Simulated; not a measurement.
# Cu3Sn: symmetry broken, then relaxed

The task, for Cu3Sn: relax the cell and break the symmetry and see whether a relaxation comes back.

Computed with an electronic-structure code (DFT PBE, scalar-relativistic, plane waves, PAW, unless a step's input says otherwise).

### Step 1. Starting point

Symmetry: Fm-3m, No. 225, cubic system. Conventional cell: a = 6.166 Å, b = 6.166 Å, c = 6.166 Å, α = 90.00°, β = 90.00°, γ = 90.00°. Cu (site symmetry m-3m) is surrounded by 8 Cu at 2.67 Å. Cu (site symmetry -43m) has 4 Sn at 2.67 Å and 4 Cu at 2.67 Å as nearest neighbours. Sn (site symmetry m-3m) is surrounded by 8 Cu at 2.67 Å.

Coordinates:

```
Cu Sn
1.0
     0.00000    3.08303    3.08303
     3.08303    0.00000    3.08303
     3.08303    3.08303    0.00000
Cu Sn
3 1
Cartesian
  3.0830 3.0830 3.0830
  4.6245 4.6245 4.6245
  1.5415 1.5415 1.5415
  0.0000 0.0000 0.0000
```

The structure comes from the Materials Project (structure only).

### Step 2. Probe: one point at the start

The input, input.yaml:

```yaml
crystal:
  lattice:
    - [0.0, 3.083025, 3.083025]
    - [3.083025, 0.0, 3.083025]
    - [3.083025, 3.083025, 0.0]
  atoms:
    - { symbol: Cu, position: [0.5, 0.5, 0.5] }
    - { symbol: Cu, position: [0.75, 0.75, 0.75] }
    - { symbol: Cu, position: [0.25, 0.25, 0.25] }
    - { symbol: Sn, position: [0.0, 0.0, 0.0] }
basis:
  ecutwfc: 420
kpoints:
  mp_grid: { grid: [6, 6, 6] }
hamiltonian:
  xc: pbe
scf:
  occupations: { method: gaussian, width: 0.1 }
output:
  forces: true
  stress: true
  eigenvalues: true
```

Run with:

```bash
$ dft run input.yaml --threads 2 --pin off --max-ram 5120MiB --backend cpu --events-out ev --progress --plain --runs-dir out
```

Log, shortened:

```text
[...]
SCF converged after 6 iterations
Free energy (F): -25899.449431 eV
[...]
E sigma→0 (E₀):  -25899.444001 eV
Entropy (-TS):   -0.010860 eV (-2.715 meV/atom)
Fermi energy:    15.596387 eV
[...]
--- Forces (eV/Å), atoms counted from 1 ---
  atom   1  Cu     0.00000000     0.00000000     0.00000000
  atom   2  Cu     0.00000000     0.00000000     0.00000000
  atom   3  Cu     0.00000000     0.00000000     0.00000000
  atom   4  Sn    -0.00000000     0.00000000     0.00000000
[...]
--- Stress (GPa, compression-positive) ---
        0.056745       0.000000      -0.000000
        0.000000       0.056745       0.000000
        0.000000      -0.000000       0.056745
  P = ⅓ Tr σ = 0.0567 GPa (0.567 kbar)
--- Band table (eV; the first three rows and the last of 16) ---
[...]
```

Wall time 0.95 s (2 threads of Intel Xeon 6975P-C (Granite Rapids), shared host); peak memory 0.41 GiB.

The probe gives pressure 0.1 GPa, largest force 0.00 eV/Å, gap on this mesh none (metal). By this gap the next run takes a mesh of 12×12×12.

### Step 3. Full relaxation

Changes to input.yaml since step 2:

```diff
@@ -13,3 +13,3 @@
 kpoints:
-  mp_grid: { grid: [6, 6, 6] }
+  mp_grid: { grid: [12, 12, 12] }
 hamiltonian:
@@ -22 +22,6 @@
   eigenvalues: true
+relax:
+  adjacent_minimum: "off"
+  f_tol: 0.005
+  max_steps: 80
+  cell: { stress_tol: 0.05 }
```

Run with:

```bash
$ dft run input.yaml --threads 2 --pin off --max-ram 5120MiB --backend cpu --events-out ev --progress --plain --runs-dir out
```

Log, shortened:

```text
Warning: RAYON_NUM_THREADS=2 ignored (pool sized by the plan → 2); use --threads N
[...]
Pseudopotentials: kind: paw
Pseudopotential: Cu, paw, valence charge 19, recommended cutoff 420 eV (normal), Cu.paw
Pseudopotential: Sn, paw, valence charge 14, recommended cutoff 420 eV (normal), Sn.paw
Functional definition: PBE
[...]
Crystal: 4 atoms, lattice volume = 58.609 Å³
Basis set: ecut = 420 eV, 1139 PW (Γ), exchange–correlation on 60×60×60 points (8 copies of the dense FFT grid, shifted against one another)
Bands: 43, of which v1, the nominal top of the filled ones, is band 36 counted from 1 (35 counted from 0)
Symmetry: 48 space group operations
Space group: Fm-3m (ITA 225), of the structure as read, at distance tolerance 3.9e-5 Å
k-points: 72 of 1728
[...]
SCF iter   1: F=—  HF=-25899.456764 eV  |F-HF|=—  |Δ(HF+E_count)|=         —  Δρ=2.93e-3  dr2=3.40e-3  ethr=1.77e-3  ⟨swp⟩=6.3  Hψ=11342  notcnv=0  defer=16
[...]
  atom   2  Cu    -0.00000000    -0.00000000     0.00000000
  atom   3  Cu    -0.00000000    -0.00000000    -0.00000000
  atom   4  Sn     0.00000000    -0.00000000    -0.00000000
[...]
--- Stress (GPa, compression-positive) ---
       -0.011325       0.000000       0.000000
        0.000000      -0.011325       0.000000
       -0.000000       0.000000      -0.011325
  P = ⅓ Tr σ = -0.0113 GPa (-0.113 kbar)
--- Band table (eV; the first three rows and the last of 72) ---
[...]
--- Relaxed structure (1 steps of the walk, 1 accepted, 1 SCFs on fresh bases) ---
  F+E_penalty+E_count = -25899.45627381 eV   max|allowed force component| = 5.782e-18 eV/Å   (the final SCF, on the basis selected at the relaxed cell)
  cell:  # Å, volume = 58.6086 Å³
    - [0.0, 3.083025, 3.083025]
    - [3.083025, 0.0, 3.083025]
    - [3.083025, 3.083025, 0.0]
  atoms:
    - { symbol: Cu, position: [0.5, 0.5, 0.5] }
    - { symbol: Cu, position: [0.7500000000000001, 0.7500000000000001, 0.7500000000000001] }
    - { symbol: Cu, position: [0.25, 0.25, 0.25] }
    - { symbol: Sn, position: [0.0, 0.0, 0.0] }
```

Run time: 6.9 s. Hardware: 2 threads of Intel Xeon 6975P-C (Granite Rapids), shared host; peak memory 0.51 GiB.

Step by step:

| step | energy from step 1 (eV/cell) | largest force component (eV/Å) | pressure (GPa) | volume (Å³) |
| --- | --- | --- | --- | --- |
| 1 | 0.0000 | 0.0000 | -0.01 | 58.61 |
| 2 | 0.0000 | 0.0000 | -0.01 | 58.61 |

Step 1 is the start. Step 2 repeats the geometry before it on a plane-wave basis chosen anew for that cell, so its energy need not be comparable with the rows above.

Lengths and angles in the start's conventional setting:

|  | before | after | change |
| --- | --- | --- | --- |
| a (Å) | 6.166 | 6.166 | 0.0 % |
| b (Å) | 6.166 | 6.166 | 0.0 % |
| c (Å) | 6.166 | 6.166 | 0.0 % |
| volume (Å³/atom) | 14.65 | 14.65 | 0.0 % |
| shortest distance (Å) | 2.670 | 2.670 | 0.0 % |
| space group (0.01 Å) | Fm-3m | Fm-3m | same |

Forces and stress were held to the start's 48 operations: a distortion of lower symmetry was not tested.

### Step 4. A run with other settings

Changes to input.yaml since step 3:

```diff
@@ -13,3 +13,3 @@
 kpoints:
-  mp_grid: { grid: [12, 12, 12] }
+  mp_grid: { grid: [12, 12, 12], kspacing: 0.3 }
 hamiltonian:
@@ -18,10 +18,6 @@
   occupations: { method: gaussian, width: 0.1 }
+  max_iter: 100
 output:
   forces: true
+  eigenvalues: true
   stress: true
-  eigenvalues: true
-relax:
-  adjacent_minimum: "off"
-  f_tol: 0.005
-  max_steps: 80
-  cell: { stress_tol: 0.05 }
```

Run with:

```bash
$ dft run input.yaml --threads 2 --pin off --max-ram 5120MiB --backend cpu --events-out ev --progress --plain --runs-dir out
```

Log:

```text
Error: invalid value for `kpoints.mp_grid.kspacing`: mutually exclusive with `grid` — set one or the other
```

Wall time 0.07 s (2 threads of Intel Xeon 6975P-C (Granite Rapids), shared host); peak memory 0.097 GiB.

### Step 5. Reading the log

Nothing was computed: the input was turned down at the start. It says: «invalid value for `kpoints.mp_grid.kspacing`: mutually exclusive with `grid` — set one or the other»

The suspect setting: kpoints.mp_grid.kspacing is 0.3. No mesh follows from the k-point block as it stands.

The cure: delete kpoints.mp_grid.kspacing.

### Step 6. The undisturbed cell

The input, input.yaml:

```yaml
crystal:
  lattice:
    - [0.0, -3.083025, -3.083025]
    - [-3.083025, 0.0, -3.083025]
    - [3.083025, 3.083025, -6.16605]
  atoms:
    - { symbol: Cu, position: [0.75, 0.75, 0.75] }
    - { symbol: Cu, position: [0.25, 0.25, 0.25] }
    - { symbol: Cu, position: [0.375, 0.375, 0.875] }
    - { symbol: Cu, position: [0.875, 0.875, 0.375] }
    - { symbol: Cu, position: [0.125, 0.125, 0.625] }
    - { symbol: Cu, position: [0.625, 0.625, 0.125] }
    - { symbol: Sn, position: [0.5, 0.5, 0.5] }
    - { symbol: Sn, position: [0.0, 0.0, 0.0] }
basis:
  ecutwfc: 420
kpoints:
  mp_grid: { grid: [12, 12, 10] }
hamiltonian:
  xc: pbe
scf:
  occupations: { method: gaussian, width: 0.15 }
output:
  forces: true
  stress: true
  eigenvalues: true
```

Run with:

```bash
$ dft run input.yaml --threads 2 --pin off --max-ram 5120MiB --backend cpu --events-out ev --progress --plain --runs-dir out
```

Log, shortened:

```text
Warning: crystal.symmetry: narrowed to the stabiliser of the k-point mesh — unitary ops 24 → 8; excluded 16 operations that carry a point of the 12×12×10 mesh (shift [0, 0, 0]) off the mesh (the run samples exactly the mesh kpoints.mp_grid names, as under crystal.symmetry.detect: false, [...]
Warning: RAYON_NUM_THREADS=2 ignored (pool sized by the plan → 2); use --threads N
[...]
[... 4 set-up lines as earlier in the session ...]
[...]
Crystal: 8 atoms, lattice volume = 117.217 Å³
Basis set: ecut = 420 eV, 2297 PW (Γ), exchange–correlation on 60×60×108 points (8 copies of the dense FFT grid, shifted against one another)
Bands: 86, of which v1, the nominal top of the filled ones, is band 71 counted from 1 (70 counted from 0)
Symmetry: 8 space group operations
k-points: 398 of 1440
[...]
SCF iter   1: F=—  HF=-51798.921914 eV  |F-HF|=—  |Δ(HF+E_count)|=         —  Δρ=2.93e-3  dr2=6.68e-3  ethr=1.77e-3  ⟨swp⟩=5.4  Hψ=121739  notcnv=0  defer=682
[...]
SCF iter   8: F=-51798.921972 eV  HF=-51798.921972 eV  |F-HF|=1.66e-8  |Δ(HF+E_count)|=   3.73e-9  Δρ=3.54e-6  dr2=2.24e-8  ethr=4.98e-11  ⟨swp⟩=4.0  Hψ=102376  notcnv=0
[...]
SCF converged after 8 iterations
Free energy (F): -51798.921972 eV
[...]
E sigma→0 (E₀):  -51798.911507 eV
Entropy (-TS):   -0.020930 eV (-2.616 meV/atom)
Fermi energy:    15.782965 eV
[...]
--- Forces (eV/Å), atoms counted from 1 ---
  atom   1  Cu     0.00000000     0.00000000     0.00000000
  atom   2  Cu     0.00000000     0.00000000     0.00000000
  atom   3  Cu    -0.00350833    -0.00350833     0.00309725
  atom   4  Cu    -0.00350833    -0.00350833     0.00309725
  atom   5  Cu     0.00350833     0.00350833    -0.00309725
  atom   6  Cu     0.00350833     0.00350833    -0.00309725
  atom   7  Sn    -0.00000000    -0.00000000     0.00000000
  atom   8  Sn    -0.00000000    -0.00000000    -0.00000000
[...]
--- Stress (GPa, compression-positive) ---
        0.024719       0.027464      -0.029561
        0.027464       0.024719      -0.029561
       -0.029561      -0.029561       0.107889
  P = ⅓ Tr σ = 0.0524 GPa (0.524 kbar)
--- Band table (eV; the first three rows and the last of 398) ---
[...]
```

It took 69 s on 2 threads of Intel Xeon 6975P-C (Granite Rapids), shared host; peak memory 2.4 GiB.

The cell is repeated 2 times, 8 atoms in all. Reference values: F = -51798.9220 eV; pressure 0.05 GPa; largest force 0.006 eV/Å; gap on the mesh none (metal).

### Step 7. Breaking the symmetry

A zone-boundary wave of random shape, sigma 0.1 Å. Displacements in the unstrained cell, with the mean shift removed:

```
atom  ux (Å)  uy (Å)  uz (Å)
 Cu1  -0.145   0.021   0.036
 Cu2   0.145  -0.021  -0.036
 Cu3  -0.099  -0.104  -0.003
 Cu4   0.099   0.104   0.003
 Cu5   0.183  -0.066   0.128
 Cu6  -0.183   0.066  -0.128
 Sn7   0.030   0.038   0.029
 Sn8  -0.030  -0.038  -0.029
```

### Step 8. Single point of the disturbed structure

The input, input.yaml:

```yaml
crystal:
  lattice:
    - [0.0, -3.083025, -3.083025]
    - [-3.083025, 0.0, -3.083025]
    - [3.083025, 3.083025, -6.16605]
  atoms:
    - { symbol: Cu, position: [0.7301179746, 0.7840095855, 0.7370591934] }
    - { symbol: Cu, position: [0.2698820254, 0.2159904145, 0.2629408066] }
    - { symbol: Cu, position: [0.3926543523, 0.390827603, 0.8587608874] }
    - { symbol: Cu, position: [0.8573456477, 0.859172397, 0.3912391126] }
    - { symbol: Cu, position: [0.1455586456, 0.064800776, 0.6241191716] }
    - { symbol: Cu, position: [0.6044413544, 0.685199224, 0.1258808284] }
    - { symbol: Sn, position: [0.4908936484, 0.4932976088, 0.5031548479] }
    - { symbol: Sn, position: [0.0091063516, 0.0067023912, -0.0031548479] }
basis:
  ecutwfc: 420
kpoints:
  mp_grid: { grid: [12, 12, 10] }
hamiltonian:
  xc: pbe
scf:
  occupations: { method: gaussian, width: 0.15 }
output:
  forces: true
  stress: true
  eigenvalues: true
  write_density: true
  write_potential: true
  elf: true
  volumetric_format: npy
```

Run with:

```bash
$ dft run input.yaml --threads 2 --pin off --max-ram 5120MiB --backend cpu --events-out ev --progress --plain --runs-dir out
```

Log:

```text
Warning: RAYON_NUM_THREADS=2 ignored (pool sized by the plan → 2); use --threads N
Engine: dft, x86_64-unknown-linux-gnu
[... 4 set-up lines as earlier in the session ...]
  parameter kappa = 0.804
  parameter beta = 0.06672455060314922
  exchange = pbe_x(kappa = kappa, mu = beta*pi^2/3)
  correlation = pbe_c(beta = beta)
Crystal: 8 atoms, lattice volume = 117.217 Å³
Basis set: ecut = 420 eV, 2297 PW (Γ), exchange–correlation on 60×60×108 points (8 copies of the dense FFT grid, shifted against one another)
Bands: 86, of which v1, the nominal top of the filled ones, is band 71 counted from 1 (70 counted from 0)
Symmetry: 1 space group operations
Space group: P1 (ITA 1), of the structure as read, at distance tolerance 4.9e-5 Å
k-points: 724 of 1440 (time reversal used)
Non-local potential: Cu, projectors of the file, l = 0: 3, l = 1: 2, l = 2: 3, l = 3: 1
Non-local potential: Sn, projectors of the file, l = 0: 2, l = 1: 2, l = 2: 2, l = 3: 2
PAW form: soft (Blöchl's): semilocal exchange-correlation on the pseudo side does not see the compensation charge
PAW one-centre angular grid: Cu, 590 points (default); XC on 64 Gauss nodes
PAW one-centre angular grid: Sn, 590 points (default); XC on 64 Gauss nodes
Initial density: superposition of atomic densities (neutral atoms: chi_scale 0, normalization atom), corrected by the library's trained network
Initial wavefunctions: pseudopotential atomic-orbital guess
Functional: x = pbe(κ = 0.804, μ = 0.2195149727645171), c = pbe(β = 0.06672455060314922)
SCF iter   1: F=—  HF=-51798.494178 eV  |F-HF|=—  |Δ(HF+E_count)|=         —  Δρ=2.93e-3  dr2=6.37e-3  ethr=1.77e-3  ⟨swp⟩=5.3  Hψ=220756  notcnv=0  defer=1495
preconditioner: auto → Kerker (q_TF=auto, 2.817 Å⁻¹)  [metal: Δε(μ)=0.001 eV  Ē_g=12.877 eV  σ=0.150 eV  W_gap=0.00  n_scr=36 (ndim 8)  ℏωp=33.3 eV  f_vac=0.000  D(μ)=1.86/eV (n_scr^D=8)]
SCF iter   2: F=—  HF=-51798.494433 eV  |F-HF|=—  |Δ(HF+E_count)|=   2.55e-4  Δρ=8.44e-4  dr2=5.23e-4  ethr=4.49e-6  ⟨swp⟩=2.0  Hψ=98120  notcnv=0  defer=1503
SCF iter   3: F=—  HF=-51798.494494 eV  |F-HF|=—  |Δ(HF+E_count)|=   6.09e-5  Δρ=6.42e-4  dr2=4.29e-4  ethr=3.68e-7  ⟨swp⟩=2.1  Hψ=98657  notcnv=0  defer=1503
SCF iter   4: F=—  HF=-51798.494461 eV  |F-HF|=—  |Δ(HF+E_count)|=   3.27e-5  Δρ=1.04e-4  dr2=2.01e-5  ethr=3.02e-7  ⟨swp⟩=2.2  Hψ=71167  notcnv=0  defer=1503
SCF iter   5: F=—  HF=-51798.494471 eV  |F-HF|=—  |Δ(HF+E_count)|=   9.81e-6  Δρ=1.06e-4  dr2=1.05e-5  ethr=1.41e-8  ⟨swp⟩=2.0  Hψ=98063  notcnv=0  defer=1503
SCF iter   6: F=—  HF=-51798.494469 eV  |F-HF|=—  |Δ(HF+E_count)|=   2.36e-6  Δρ=5.20e-5  dr2=1.96e-6  ethr=7.43e-9  ⟨swp⟩=2.0  Hψ=80959  notcnv=0  defer=1503
SCF iter   7: F=—  HF=-51798.494468 eV  |F-HF|=—  |Δ(HF+E_count)|=   1.19e-7  Δρ=8.40e-6  dr2=1.77e-7  ethr=1.38e-9  ⟨swp⟩=2.0  Hψ=83101  notcnv=0  defer=1503
```

Run time: 3.4 min. Hardware: 2 threads of Intel Xeon 6975P-C (Granite Rapids), shared host.

Time ran out before the run ended; nothing from it is used below.

### Step 9. The reference: the undisturbed cell on the scan's mesh

The input, input.yaml:

```yaml
crystal:
  lattice:
    - [0.0, 3.083025, 3.083025]
    - [3.083025, 0.0, 3.083025]
    - [3.083025, 3.083025, 0.0]
  atoms:
    - { symbol: Cu, position: [0.5, 0.5, 0.5] }
    - { symbol: Cu, position: [0.75, 0.75, 0.75] }
    - { symbol: Cu, position: [0.25, 0.25, 0.25] }
    - { symbol: Sn, position: [0.0, 0.0, 0.0] }
basis:
  ecutwfc: 420
kpoints:
  mp_grid: { grid: [10, 10, 10] }
hamiltonian:
  xc: pbe
scf:
  occupations: { method: gaussian, width: 0.15 }
output:
  forces: true
  stress: true
  eigenvalues: true
  write_density: true
  write_potential: true
  elf: true
  volumetric_format: npy
```

Run with:

```bash
$ dft run input.yaml --threads 2 --pin off --max-ram 5120MiB --backend cpu --events-out ev --progress --plain --runs-dir out
```

Log, shortened:

```text
Warning: RAYON_NUM_THREADS=2 ignored (pool sized by the plan → 2); use --threads N
[...]
[... 4 set-up lines as earlier in the session ...]
[...]
Crystal: 4 atoms, lattice volume = 58.609 Å³
Basis set: ecut = 420 eV, 1139 PW (Γ), exchange–correlation on 60×60×60 points (8 copies of the dense FFT grid, shifted against one another)
Bands: 43, of which v1, the nominal top of the filled ones, is band 36 counted from 1 (35 counted from 0)
[... 2 set-up lines as earlier in the session ...]
k-points: 47 of 1000
[...]
SCF iter   1: F=—  HF=-25899.462951 eV  |F-HF|=—  |Δ(HF+E_count)|=         —  Δρ=2.97e-3  dr2=3.44e-3  ethr=1.77e-3  ⟨swp⟩=6.2  Hψ=7456  notcnv=0  defer=4
[...]
SCF iter   7: F=-25899.462636 eV  HF=-25899.462636 eV  |F-HF|=2.81e-8  |Δ(HF+E_count)|=   1.13e-7  Δρ=6.75e-6  dr2=3.77e-8  ethr=1.41e-10  ⟨swp⟩=9.9  Hψ=15207  notcnv=0
[...]
SCF converged after 7 iterations
Free energy (F): -25899.462636 eV
[...]
E sigma→0 (E₀):  -25899.457727 eV
Entropy (-TS):   -0.009818 eV (-2.455 meV/atom)
Fermi energy:    15.771653 eV
[...]
--- Forces (eV/Å), atoms counted from 1 ---
  atom   1  Cu     0.00000000    -0.00000000     0.00000000
  atom   2  Cu    -0.00000000    -0.00000000     0.00000000
  atom   3  Cu     0.00000000     0.00000000     0.00000000
  atom   4  Sn    -0.00000000     0.00000000    -0.00000000
[...]
--- Stress (GPa, compression-positive) ---
        0.128130       0.000000      -0.000000
       -0.000000       0.128130      -0.000000
       -0.000000      -0.000000       0.128130
  P = ⅓ Tr σ = 0.1281 GPa (1.281 kbar)
--- Band table (eV; the first three rows and the last of 47) ---
[...]
```

It took 2.3 s on 2 threads of Intel Xeon 6975P-C (Granite Rapids), shared host; peak memory 0.47 GiB.

The maps below are laid out on this run's own conventional cell (a, b, c = 6.166, 6.166, 6.166 Å).

Density in a lattice plane of the grid's cell (edges 6.17 and 6.17 Å, at 0.000 of the third edge), which holds Cu and Sn.

Ten even steps from ' ' (0.15 e/Å³) to '@' (70.19 e/Å³):
```
....                  ::==::                  ..
                                                
                                                
                                                
                                                
                                                
                                                
                                                
==::                  ......                  ::
@@++..                ..::..                ..++
==::                  ......                  ::
                                                
                                                
                                                
                                                
                                                
                                                
                                                
....                  ::==::                  ..
::..                ..++@@++..                ..
```
Columns run along the first of these edges and rows up along the second, over one cell in 24 and 20 even steps from the bottom left corner. Atoms in the plane (fractional): Cu at (0.00, 0.50), Cu at (0.50, 0.00), Sn at (0.00, 0.00), Sn at (0.50, 0.50).

ELF in the same plane.

Ten even steps from '0' (0.00) to '9' (0.93):
```
001233321125752112333210
112333321112221112333321
333333322111111122333333
333332222222122222223333
333322222333333322222333
122222223333333332222222
111122333333333333322111
221112333321112333321112
752112333210001233321125
983212333200000233321238
752112333210001233321125
221112333321112333321112
111122333333333333322111
122222223333333332222222
333322222333333322222333
333332222222122222223333
333333322111111122333333
112333321112221112333321
001233321125752112333210
000233321238983212333200
```
Columns run along the first of these edges and rows up along the second, over one cell in 24 and 20 even steps from the bottom left corner. Atoms in the plane (fractional): Cu at (0.00, 0.50), Cu at (0.50, 0.00), Sn at (0.00, 0.00), Sn at (0.50, 0.50).

Both are smooth fields of the valence electrons: close to the nuclei they are not physical.

Reference values: F = -25899.4626 eV; pressure 0.13 GPa; largest force 0.000 eV/Å; gap on the mesh none (metal).

### Step 10. Breaking the symmetry

All atoms moved at random, sigma 0.1 Å a component, cell strained at random, sigma 0.1. Displacements in the unstrained cell, with the mean shift removed:

```
atom  ux (Å)  uy (Å)  uz (Å)
 Cu1  -0.051  -0.025   0.024
 Cu2   0.061   0.026   0.015
 Cu3  -0.001  -0.046   0.043
 Sn4  -0.010   0.044  -0.082
```

Strain (xx, yy, zz, yz, xz, xy; engineering shear): (0.1246, -0.0510, 0.0293, -0.2954, -0.1606, -0.1092).

[end of part 1 of 2]
